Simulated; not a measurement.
**WH+ (singlet): inputs that go wrong at distance W1–H2 = 5.609 Å**

4 inputs are run for WH+ (singlet) as typed; the log has to tell whether the result can be used and what must change.

Computed with an electronic-structure code, Gaussian basis. Level: the settings change from run to run.

32 further runs of the same task are left out: 8 for a known fault of the program, 21 that didn't finish, 3 set aside as unsound or not needed.

### 1 The system

The geometry derives from a PBE0/def2-TZVP stationary point (not a proven minimum). One bond is set to the value named and the two fragments are kept rigid. No spin-orbit coupling is included. Elements past krypton take def2 core potentials.

2 atoms, charge 1, spin multiplicity 1.

Atoms are counted from 1 here; the program's logs count them from 0.

No contacts short enough for the rule that draws bonds.

### 2 Input 1

Input file in.yaml:

```yaml
crystal:
  periodic: [false, false, false]
  atoms:
    - {symbol: W, position_ang: [0.000000, 0.000000, 0.000000]}
    - {symbol: H, position_ang: [0.000000, 0.000000, 5.609000]}
basis:
  gaussian: {orbitals: def2-SVP}
total_charge: 1
hamiltonian: {xc: pbe}
correlation: {method: fic_mrcisd_q, electrons: outside_noble_gas, active_space: {window: {electrons: 2, orbitals: 2}}}
```

Launch:

```sh
$ dft run in.yaml --threads 1 --pin off --events-out ev --progress --plain --max-ram 2393MiB
```

Output:

```text
Error: invalid value for `correlation.active_space`: it starts from restricted Hartree–Fock orbitals; set hamiltonian.xc: hf without magnetization.spin_polarized
```

It took 0.03 s on 1 thread of Arm Neoverse V1, shared host.

Diagnosis: The run was refused. An active space is asked on a functional's orbitals. Fix: start from Hartree-Fock.

### 3 Input 2

Input file in.yaml:

```yaml
crystal:
  periodic: [false, false, false]
  atoms:
    - {symbol: W, position_ang: [0.000000, 0.000000, 0.000000]}
    - {symbol: H, position_ang: [0.000000, 0.000000, 5.609000]}
basis:
  gaussian: {orbitals: def2-mTZVP}
total_charge: 1
magnetization: {spin_polarized: false}
correlation: {method: mp2, frozen_orbitals: {W: 9}}
```

Launched as before.

Output:

```text
Functional definition: HF
  name "HF"
  cite "Fock, Z. Phys. 61, 126 (1930) doi:10.1007/BF01340294"
  parent pbe
  exchange = exact_x
  correlation = 0
Error: "frozen_orbitals" has no count for H
```

It took 0.06 s on 1 thread of Arm Neoverse V1, shared host.

**Diagnosis.** The run was refused. The frozen-orbital counts are incomplete or too large. To mend it, leave frozen_orbitals out, or give each element a count that its core has.

[end of part 1 of 3]
